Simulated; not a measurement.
# C4H4Se: geometry at several levels

Wanted for C4H4Se: geometry at several levels.

Program: an electronic-structure code. Level of theory: the levels named in each step. These are calculated values, not measurements.

**1. Starting point**

Bond lengths: C1–C2 1.416 Å, C2–C3 1.357 Å, C3–Se4 1.854 Å, C1–C5 1.357 Å, Se4–C5 1.854 Å, C1–H6 1.077 Å, C2–H7 1.077 Å, C3–H8 1.075 Å, C5–H9 1.075 Å. Angles: C1–C2–C3 114.5°, C1–C2–H7 122.6°, C3–C2–H7 122.9°, C2–C1–C5 114.5°, C2–C1–H6 122.6°, C5–C1–H6 122.9°, C2–C3–Se4 112.2°, C2–C3–H8 126.8°, Se4–C3–H8 121.0°, C3–Se4–C5 86.5°, C1–C5–Se4 112.2°, C1–C5–H9 126.8°, Se4–C5–H9 121.0°.

As a file:

```xyz
9

C     0.5150   -1.8108   -0.4112
C    -0.8927   -1.6544   -0.4236
C    -1.3216   -0.3988   -0.1412
Se    0.0834    0.7659    0.1844
C     1.2041   -0.6795   -0.1186
H     0.9955   -2.7521   -0.6183
H    -1.5644   -2.4681   -0.6393
H    -2.3413   -0.0609   -0.0974
H     2.2722   -0.5738   -0.0556
```

**2. A rough first relaxation, PBE-D4/def2-SVP**

Input file input.yaml:

```yaml
crystal:
  periodic: [false, false, false]
  atoms:
    - { symbol: C, position_ang: [0.51498, -1.81079, -0.41121] }
    - { symbol: C, position_ang: [-0.89265, -1.65439, -0.42358] }
    - { symbol: C, position_ang: [-1.32163, -0.39876, -0.14118] }
    - { symbol: Se, position_ang: [0.08341, 0.76587, 0.18442] }
    - { symbol: C, position_ang: [1.20411, -0.67948, -0.11858] }
    - { symbol: H, position_ang: [0.99551, -2.75212, -0.61832] }
    - { symbol: H, position_ang: [-1.56444, -2.46807, -0.63927] }
    - { symbol: H, position_ang: [-2.34135, -0.06092, -0.09736] }
    - { symbol: H, position_ang: [2.27217, -0.57381, -0.05556] }
basis:
  gaussian: { orbitals: def2-SVP }
hamiltonian:
  xc: pbe
  dispersion: d4
relax:
  f_tol: 0.03
  max_steps: 200
```

Launch:

```sh
$ dft run input.yaml --threads 4 --pin off --max-ram 10240MiB --backend cpu --events-out ev --progress --plain --runs-dir out
```

The runs that follow: Relaxation, HF/STO-3G; Relaxation, HF/def2-SVP; Relaxation, LDA/def2-SVP; Relaxation, PBE-D4/def2-SVP.

What does the calculation give? Wanted: C1–C2 at PBE-D4/def2-SVP; C1–C5 at PBE-D4/def2-SVP; C2–C3 at PBE-D4/def2-SVP.

As calculated:

| quantity | value |
| --- | --- |
| C1–C2 at PBE-D4/def2-SVP | 1.434 Å |
| C1–C5 at PBE-D4/def2-SVP | 1.378 Å |
| C2–C3 at PBE-D4/def2-SVP | 1.378 Å |

What this shows: The C–C distance spreads over 0.040 Å, from LDA/def2-SVP (shortest) to HF/STO-3G. A measured dipole moment of C4H4Se is 0.398 D (NIST CCCBDB Release 22 (SRD 101), experimental dipoles); the calculated 0.16 D misses it by -61.0 %. That is PBE-D4/def2-SVP.

**Sources of the measured values.**

From NIST CCCBDB Release 22 (SRD 101), experimental dipoles, for the gas of C4H4Se: dipole moment 0.398 D.

Cost: 5 timed runs behind this (inputs of 9 atoms) took 2.7 to 20 s of wall time each (median 8 s), on 4 threads of Intel Xeon 6975P-C (Granite Rapids) or Intel Xeon at 2.5 GHz (Skylake/Cascade Lake). Among them: LDA/def2-SVP relaxation, 8 s; PBE-D4/def2-SVP relaxation, 14 s. The times give a sense of scale, and aren't a controlled comparison. The hosts were shared, so the times are rough. The program was a development build.
